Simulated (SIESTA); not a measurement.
Crystal: LiCuAuO2.

```xyz
5
Lattice="1.6372 0.9452 6.4188 -1.6372 0.9452 6.4188 0.0000 -1.8905 6.4188" Properties=species:S:1:pos:R:3 pbc="T T T"
Au    0.0000    0.0000   19.0984
Cu    0.0000    0.0000    9.9325
O     0.0000    0.0000    1.9434
O     0.0000    0.0000   17.0270
Li    0.0000    0.0000   14.5821
```

The cell comes from a database or a generator and needn't be the stable form of this composition.

| Property | Result |
| --- | --- |
| Program | SIESTA 5.4.2 |
| Task | single point |
| Functional | PBE |
| Potentials or basis | PseudoDojo 0.4 standard (PBE files) |
| Basis | DZP (energy shift 0.003 Ry; two zetas on semicore shells) |
| Grid cutoff | 800 Ry |
| Energy shift | 0.003 Ry |
| k mesh | 9 × 9 × 9 |
| Occupations | fermi-dirac, width 0.05 eV |
| Spin | no spin polarisation |

On this cell: pressure -0.2 GPa; largest force 0.185 eV/Å; band gap on the k mesh none (metal or under the smearing width).

The same run follows on a disturbed copy (atoms moved at random, drawn with an rms of 0.05 Å):

```
Au Cu O Li
1.0
     1.63720    0.94524    6.41882
    -1.63720    0.94524    6.41882
     0.00000   -1.89048    6.41882
Au Cu O Li
1 1 2 1
Direct
  0.99377 0.98578 0.99935
  0.52419 0.49728 0.52097
  0.09246 0.09039 0.11492
  0.88850 0.88906 0.87051
  0.73856 0.77842 0.75586
```

Task: What changes?

Result: The energy (extrapolated to zero smearing) moves by +14.1 meV/atom; pressure 0.5 GPa; largest force 1.248 eV/Å; band gap on the k mesh none (metal or under the smearing width).

Forces on the atoms (eV/Å):
```
Au  -0.122  0.065 -1.241
Cu  -0.404  0.309  0.387
O   -0.220  0.184  0.565
O    0.299 -0.294  0.229
Li   0.447 -0.264  0.060
```

Stress tensor (GPa, compression positive):
```
-0.04  0.05 -0.02
 0.05  0.88  0.07
-0.02  0.07  0.53
```

Caveats: short orbitals over semicore shells can move pressures by several GPa; the basis of atomic orbitals isn't converged, which shifts pressures, moduli and gaps; an odd number of electrons without spin polarisation forces a metal; a magnetic or distorted state may lie lower; the run has no spin polarisation; semilocal functionals often make such compounds metallic where correlation or magnetic order opens a gap, which also shifts bond lengths.

Run times: two timed runs behind this (PBE single point; inputs of 5 atoms) needed 10 min of wall time each, on one thread of Arm Neoverse V1. Launch command of the longer: `siesta LiCuAuO2.fdf > LiCuAuO2.out 2>&1`. The hosts were shared with other jobs, which can slow a run.
